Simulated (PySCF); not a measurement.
# Rf⁶²⁺, Rf⁶³⁺: ionisation energy in even-tempered 17s11p8d4f3g

Wanted: the ionisation energy of rutherfordium, up a ladder of methods.

Method: unrestricted determinants in a Gaussian basis, no spin-orbit coupling in the energies. Code: PySCF 2.14.0.

### Step 1. Starting point

```
Element                                   : rutherfordium (Z = 104)
Basis                                     : an even-tempered Gaussian basis (17 s from 10 bohr⁻², ratio 2.5; 11 p from 13 bohr⁻², ratio 2.5; 8 d from 13 bohr⁻², ratio 2.5; 4 f from 58 bohr⁻², ratio 2.7; 3 g from 87 bohr⁻², ratio 2.7)
Hamiltonian                               : no relativity, point nucleus
State 1                                   : Rf⁶²⁺: [Kr] 4d6, high-spin 5D determinant
State 2                                   : Rf⁶³⁺: [Kr] 4d5, high-spin 6S determinant
Methods                                   : UHF, LDA, PBE, PBE0, r2SCAN, BHandHLYP, BLYP, MP2
Core shells frozen in the correlated runs : outer shells: [Ar] 3d10 (for Rf⁶²⁺)
```

The outer shells:

Rf62+ [Kr] 4d6
```
[Kr] core
4d [↑↓][↑ ][↑ ][↑ ][↑ ]
```

Rf63+ [Kr] 4d5
```
[Kr] core
4d [↑ ][↑ ][↑ ][↑ ][↑ ]
```

The runs were made by one driver on top of PySCF. The scripts below sum up each run's settings (the driver also hands on starting orbitals that pick excited configurations, and frozen orbitals as a list rather than a count), and the logs come from the driver's own runs. The driver starts from symmetry-adapted Hartree-Fock orbitals, holds the occupation by maximum overlap and uses a logarithmic radial grid for functionals, so a plain start would take other cycles.

The integrals over 145 functions and the set-up took 0.8 s of CPU time.

### Step 2. Rf⁶²⁺, method by method

**UHF**

Contents of input.py:

```python
from pyscf import gto, scf, dft, mp, cc
mol = gto.M(atom="Rf 0 0 0", charge=62, spin=4, symmetry="D2h",
            basis=gto.etbs([(0, 17, 10, 2.5), (1, 11, 13, 2.5), (2, 8, 13, 2.5), (3, 4, 58, 2.7), (4, 3, 87, 2.7)]))
mf = scf.UHF(mol)
mf.irrep_nelec = {'Ag': (8, 6), 'B1g': (2, 2), 'B2g': (2, 1), 'B3g': (2, 1), 'B1u': (3, 3), 'B2u': (3, 3), 'B3u': (3, 3)}
mf.kernel()
```

What it wrote:

```text
damping factor = 0
level_shift factor = 0
DIIS = <class 'pyscf.scf.diis.CDIIS'>
diis_start_cycle = 1
diis_space = 10
diis_damp = 0
SCF conv_tol = 1e-09
SCF conv_tol_grad = None
number electrons alpha = 23  beta = 19
cycle= 1 E= -31240.2448373839  delta_E= -0.0044  |g|= 0.0352  |ddm|= 0.017
cycle= 2 E= -31240.2448623325  delta_E= -2.49e-05  |g|= 0.00323  |ddm|= 0.00146
cycle= 3 E= -31240.2448625809  delta_E= -2.48e-07  |g|= 0.000119  |ddm|= 0.000189
cycle= 4 E= -31240.2448625814  delta_E= -5.28e-10  |g|= 1.32e-05  |ddm|= 1.47e-05
converged SCF energy = -31240.2448625814  <S^2> = 6.0001529  2S+1 = 5.0000612
```

CPU time 16 s on a shared host, the integrals not counted.

The occupied shells:

```
shell  electrons  mean orbital energy (eV)  spread (eV)  rms radius (bohr)
 1s α          1                 -133919.5            0             0.0168
 1s β          1                 -133918.9            0             0.0168
 2s α          1                  -26928.4            0             0.0654
 2s β          1                  -26912.3            0             0.0654
 2p α          3                  -26244.2        3.977             0.0560
 2p β          3                  -26228.0        0.869             0.0560
 3s α          1                   -9614.0            0              0.157
 3s β          1                   -9604.7            0              0.157
 3p α          3                   -9282.3        6.179              0.149
 3p β          3                   -9273.6        3.814              0.149
 3d α          5                   -8683.3        6.922              0.129
 3d β          5                   -8668.5        9.266              0.129
 4s α          1                   -4656.7            0              0.309
 4s β          1                   -4624.9            0              0.309
 4p α          3                   -4503.8        7.511              0.303
 4p β          3                   -4463.7        4.488              0.303
 4d α          5                   -4224.0        9.635              0.287
 4d β          1                   -4202.0            0              0.287
```

⟨S²⟩ = 6.000, ⟨L²⟩ = 6.00.

Spin-orbit constants on these orbitals (cm⁻¹; bare nucleus, screened nucleus, mean field): 4d 322300, 291300, 286900. To first order in LS coupling the lowest level has J = 4 and lies 35.6 eV below the centre of the term.

A non-relativistic calculation at this Z misses sizeable relativistic shifts. Spin-orbit coupling is strong in this species (close to jj coupling), so the high-spin LS determinant is a model state, not a physical level.

**LDA**

input.py differs from the last one in:

```diff
@@ -3,3 +3,3 @@
             basis=gto.etbs([(0, 17, 10, 2.5), (1, 11, 13, 2.5), (2, 8, 13, 2.5), (3, 4, 58, 2.7), (4, 3, 87, 2.7)]))
-mf = scf.UHF(mol)
+mf = dft.UKS(mol, xc="LDA,VWN")
 mf.irrep_nelec = {'Ag': (8, 6), 'B1g': (2, 2), 'B2g': (2, 1), 'B3g': (2, 1), 'B1u': (3, 3), 'B2u': (3, 3), 'B3u': (3, 3)}
```

What it wrote:

```text
damping factor = 0
level_shift factor = 0
DIIS = <class 'pyscf.scf.diis.CDIIS'>
diis_start_cycle = 1
diis_space = 10
diis_damp = 0
SCF conv_tol = 1e-09
SCF conv_tol_grad = None
number electrons alpha = 23  beta = 19
XC functionals = LDA,VWN
    P. A. M. Dirac.,  Math. Proc. Cambridge Philos. Soc. 26, 376 (1930)
    F. Bloch.,  Z. Phys. 57, 545 (1929)
    S. H. Vosko, L. Wilk, and M. Nusair.,  Can. J. Phys. 58, 1200 (1980)
cycle= 1 E= -31229.0865066057  delta_E= -0.0342  |g|= 0.0782  |ddm|= 0.155
cycle= 2 E= -31229.0865202663  delta_E= -1.37e-05  |g|= 0.00606  |ddm|= 0.00184
cycle= 3 E= -31229.0865203631  delta_E= -9.68e-08  |g|= 0.000345  |ddm|= 0.000149
cycle= 4 E= -31229.0865203636  delta_E= -5.46e-10  |g|= 1.38e-05  |ddm|= 2.11e-05
converged SCF energy = -31229.0865203636  <S^2> = 6.0000123  2S+1 = 5.0000049
```

CPU time 1 s on a shared host, the integrals not counted.

**PBE**

Contents of input.py:

```python
from pyscf import gto, scf, dft, mp, cc
mol = gto.M(atom="Rf 0 0 0", charge=62, spin=4, symmetry="D2h",
            basis=gto.etbs([(0, 17, 10, 2.5), (1, 11, 13, 2.5), (2, 8, 13, 2.5), (3, 4, 58, 2.7), (4, 3, 87, 2.7)]))
mf = dft.UKS(mol, xc="PBE")
mf.irrep_nelec = {'Ag': (8, 6), 'B1g': (2, 2), 'B2g': (2, 1), 'B3g': (2, 1), 'B1u': (3, 3), 'B2u': (3, 3), 'B3u': (3, 3)}
mf.kernel()
```

What it wrote:

```text
damping factor = 0
level_shift factor = 0
DIIS = <class 'pyscf.scf.diis.CDIIS'>
diis_start_cycle = 1
diis_space = 10
diis_damp = 0
SCF conv_tol = 1e-09
SCF conv_tol_grad = None
number electrons alpha = 23  beta = 19
XC functionals = PBE
    J. P. Perdew, K. Burke, and M. Ernzerhof.,  Phys. Rev. Lett. 77, 3865 (1996)
    J. P. Perdew, K. Burke, and M. Ernzerhof.,  Phys. Rev. Lett. 78, 1396 (1997)
    J. P. Perdew, K. Burke, and M. Ernzerhof.,  Phys. Rev. Lett. 77, 3865 (1996)
    J. P. Perdew, K. Burke, and M. Ernzerhof.,  Phys. Rev. Lett. 78, 1396 (1997)
cycle= 1 E= -31241.5093264044  delta_E= -0.0224  |g|= 0.0411  |ddm|= 0.114
cycle= 2 E= -31241.5093368239  delta_E= -1.04e-05  |g|= 0.00341  |ddm|= 0.00339
cycle= 3 E= -31241.5093369015  delta_E= -7.76e-08  |g|= 0.000399  |ddm|= 0.000286
cycle= 4 E= -31241.5093369022  delta_E= -6.95e-10  |g|= 3.54e-06  |ddm|= 1.9e-05
converged SCF energy = -31241.5093369022  <S^2> = 6.0000237  2S+1 = 5.0000095
```

CPU time 1.4 s on a shared host, the integrals not counted.

**PBE0**

Contents of input.py:

```python
from pyscf import gto, scf, dft, mp, cc
mol = gto.M(atom="Rf 0 0 0", charge=62, spin=4, symmetry="D2h",
            basis=gto.etbs([(0, 17, 10, 2.5), (1, 11, 13, 2.5), (2, 8, 13, 2.5), (3, 4, 58, 2.7), (4, 3, 87, 2.7)]))
mf = dft.UKS(mol, xc="PBE0")
mf.irrep_nelec = {'Ag': (8, 6), 'B1g': (2, 2), 'B2g': (2, 1), 'B3g': (2, 1), 'B1u': (3, 3), 'B2u': (3, 3), 'B3u': (3, 3)}
mf.kernel()
```

What it wrote:

```text
damping factor = 0
level_shift factor = 0
DIIS = <class 'pyscf.scf.diis.CDIIS'>
diis_start_cycle = 1
diis_space = 10
diis_damp = 0
SCF conv_tol = 1e-09
SCF conv_tol_grad = None
number electrons alpha = 23  beta = 19
XC functionals = PBE0
    C. Adamo and V. Barone.,  J. Chem. Phys. 110, 6158 (1999)
    M. Ernzerhof and G. E. Scuseria.,  J. Chem. Phys. 110, 5029 (1999)
cycle= 1 E= -31241.8345500435  delta_E= -0.0136  |g|= 0.0335  |ddm|= 0.0827
cycle= 2 E= -31241.8345552775  delta_E= -5.23e-06  |g|= 0.00208  |ddm|= 0.00297
cycle= 3 E= -31241.834555303  delta_E= -2.55e-08  |g|= 0.000263  |ddm|= 0.000151
cycle= 4 E= -31241.8345553032  delta_E= -2.73e-10  |g|= 4.86e-06  |ddm|= 1.32e-05
converged SCF energy = -31241.8345553032  <S^2> = 6.0000441  2S+1 = 5.0000177
```

It used 2.8 s of CPU time after the integrals (shared host).

**r2SCAN**

Contents of input.py:

```python
from pyscf import gto, scf, dft, mp, cc
mol = gto.M(atom="Rf 0 0 0", charge=62, spin=4, symmetry="D2h",
            basis=gto.etbs([(0, 17, 10, 2.5), (1, 11, 13, 2.5), (2, 8, 13, 2.5), (3, 4, 58, 2.7), (4, 3, 87, 2.7)]))
mf = dft.UKS(mol, xc="R2SCAN")
mf.irrep_nelec = {'Ag': (8, 6), 'B1g': (2, 2), 'B2g': (2, 1), 'B3g': (2, 1), 'B1u': (3, 3), 'B2u': (3, 3), 'B3u': (3, 3)}
mf.kernel()
```

What it wrote:

```text
damping factor = 0
level_shift factor = 0
DIIS = <class 'pyscf.scf.diis.CDIIS'>
diis_start_cycle = 1
diis_space = 10
diis_damp = 0
SCF conv_tol = 1e-09
SCF conv_tol_grad = None
number electrons alpha = 23  beta = 19
XC functionals = R2SCAN
    J. W. Furness, A. D. Kaplan, J. Ning, J. P. Perdew, and J. Sun.,  J. Phys. Chem. Lett. 11, 8208-8215 (2020)
    J. W. Furness, A. D. Kaplan, J. Ning, J. P. Perdew, and J. Sun.,  J. Phys. Chem. Lett. 11, 9248-9248 (2020)
    J. W. Furness, A. D. Kaplan, J. Ning, J. P. Perdew, and J. Sun.,  J. Phys. Chem. Lett. 11, 8208-8215 (2020)
    J. W. Furness, A. D. Kaplan, J. Ning, J. P. Perdew, and J. Sun.,  J. Phys. Chem. Lett. 11, 9248-9248 (2020)
cycle= 1 E= -31242.1614594848  delta_E= -0.0106  |g|= 0.0385  |ddm|= 0.0917
cycle= 2 E= -31242.1614652174  delta_E= -5.73e-06  |g|= 0.00392  |ddm|= 0.00108
cycle= 3 E= -31242.1614652759  delta_E= -5.85e-08  |g|= 0.000265  |ddm|= 0.00018
cycle= 4 E= -31242.1614652761  delta_E= -2.29e-10  |g|= 4.86e-06  |ddm|= 1.24e-05
converged SCF energy = -31242.1614652761  <S^2> = 6.0000675  2S+1 = 5.000027
```

CPU time 3.3 s on a shared host, the integrals not counted.

**BHandHLYP**

Contents of input.py:

```python
from pyscf import gto, scf, dft, mp, cc
mol = gto.M(atom="Rf 0 0 0", charge=62, spin=4, symmetry="D2h",
            basis=gto.etbs([(0, 17, 10, 2.5), (1, 11, 13, 2.5), (2, 8, 13, 2.5), (3, 4, 58, 2.7), (4, 3, 87, 2.7)]))
mf = dft.UKS(mol, xc="BHANDHLYP")
mf.irrep_nelec = {'Ag': (8, 6), 'B1g': (2, 2), 'B2g': (2, 1), 'B3g': (2, 1), 'B1u': (3, 3), 'B2u': (3, 3), 'B3u': (3, 3)}
mf.kernel()
```

What it wrote:

```text
damping factor = 0
level_shift factor = 0
DIIS = <class 'pyscf.scf.diis.CDIIS'>
diis_start_cycle = 1
diis_space = 10
diis_damp = 0
SCF conv_tol = 1e-09
SCF conv_tol_grad = None
number electrons alpha = 23  beta = 19
XC functionals = BHANDHLYP
    A. D. Becke.,  J. Chem. Phys. 98, 1372 (1993)
    Defined through Gaussian implementation.
cycle= 1 E= -31242.8585811338  delta_E= -0.00823  |g|= 0.0302  |ddm|= 0.0594
cycle= 2 E= -31242.8585870963  delta_E= -5.96e-06  |g|= 0.00186  |ddm|= 0.00256
cycle= 3 E= -31242.858587119  delta_E= -2.27e-08  |g|= 0.000226  |ddm|= 8.72e-05
cycle= 4 E= -31242.8585871193  delta_E= -2.62e-10  |g|= 8.27e-06  |ddm|= 1.14e-05
converged SCF energy = -31242.8585871193  <S^2> = 6.0000698  2S+1 = 5.0000279
```

It used 3 s of CPU time after the integrals (shared host).

**BLYP**

Contents of input.py:

```python
from pyscf import gto, scf, dft, mp, cc
mol = gto.M(atom="Rf 0 0 0", charge=62, spin=4, symmetry="D2h",
            basis=gto.etbs([(0, 17, 10, 2.5), (1, 11, 13, 2.5), (2, 8, 13, 2.5), (3, 4, 58, 2.7), (4, 3, 87, 2.7)]))
mf = dft.UKS(mol, xc="BLYP")
mf.irrep_nelec = {'Ag': (8, 6), 'B1g': (2, 2), 'B2g': (2, 1), 'B3g': (2, 1), 'B1u': (3, 3), 'B2u': (3, 3), 'B3u': (3, 3)}
mf.kernel()
```

What it wrote:

```text
damping factor = 0
level_shift factor = 0
DIIS = <class 'pyscf.scf.diis.CDIIS'>
diis_start_cycle = 1
diis_space = 10
diis_damp = 0
SCF conv_tol = 1e-09
SCF conv_tol_grad = None
number electrons alpha = 23  beta = 19
XC functionals = BLYP
    A. D. Becke.,  Phys. Rev. A 38, 3098 (1988)
    C. Lee, W. Yang, and R. G. Parr.,  Phys. Rev. B 37, 785 (1988)
    B. Miehlich, A. Savin, H. Stoll, and H. Preuss.,  Chem. Phys. Lett. 157, 200 (1989)
cycle= 1 E= -31243.0782844627  delta_E= -0.024  |g|= 0.0413  |ddm|= 0.121
cycle= 2 E= -31243.0782960615  delta_E= -1.16e-05  |g|= 0.00461  |ddm|= 0.00364
cycle= 3 E= -31243.0782961872  delta_E= -1.26e-07  |g|= 0.000439  |ddm|= 0.000345
cycle= 4 E= -31243.0782961879  delta_E= -7.24e-10  |g|= 2.56e-06  |ddm|= 1.82e-05
converged SCF energy = -31243.0782961879  <S^2> = 6.000022  2S+1 = 5.0000088
```

CPU time 1.6 s on a shared host, the integrals not counted.

**MP2 (outer shells)**

Contents of input.py:

```python
from pyscf import gto, scf, dft, mp, cc
mol = gto.M(atom="Rf 0 0 0", charge=62, spin=4, symmetry="D2h",
            basis=gto.etbs([(0, 17, 10, 2.5), (1, 11, 13, 2.5), (2, 8, 13, 2.5), (3, 4, 58, 2.7), (4, 3, 87, 2.7)]))
mf = scf.UHF(mol)
mf.irrep_nelec = {'Ag': (8, 6), 'B1g': (2, 2), 'B2g': (2, 1), 'B3g': (2, 1), 'B1u': (3, 3), 'B2u': (3, 3), 'B3u': (3, 3)}
mf.kernel()
mp.UMP2(mf, frozen=14).kernel()
```

This step left no log, only its results.

CPU time 1.8 s on a shared host, the integrals not counted.

With 14 electrons correlated, the MP2 correlation energy is -0.26773 hartree (-0.09968 same spin, -0.16805 opposite spin); the SCS form gives -0.23489. Largest pairs of shells: 4p-4d -0.1230, 4p-4p -0.0551, 4d-4d -0.0528, 4s-4d -0.0174, 4s-4p -0.0172.

Radial density 4πr²ρ of Rf⁶²⁺ at UHF:

```
r (bohr)  density  spin density
0.000266    0.684         0.000
0.000447     1.86         0.000
0.000751     4.95         0.000
 0.00126     12.6         0.000
 0.00213     29.8         0.000
 0.00358     62.4         0.000
 0.00601      107         0.000
  0.0101      135         0.005
  0.0170      128         0.071
  0.0286      157         0.724
  0.0481      195         4.236
  0.0810      168         8.359
   0.136      150        -0.025
   0.229     76.3        18.287
   0.385     28.0         6.495
   0.648    0.232         0.064
```

(Part 1 of 2 ends here.)
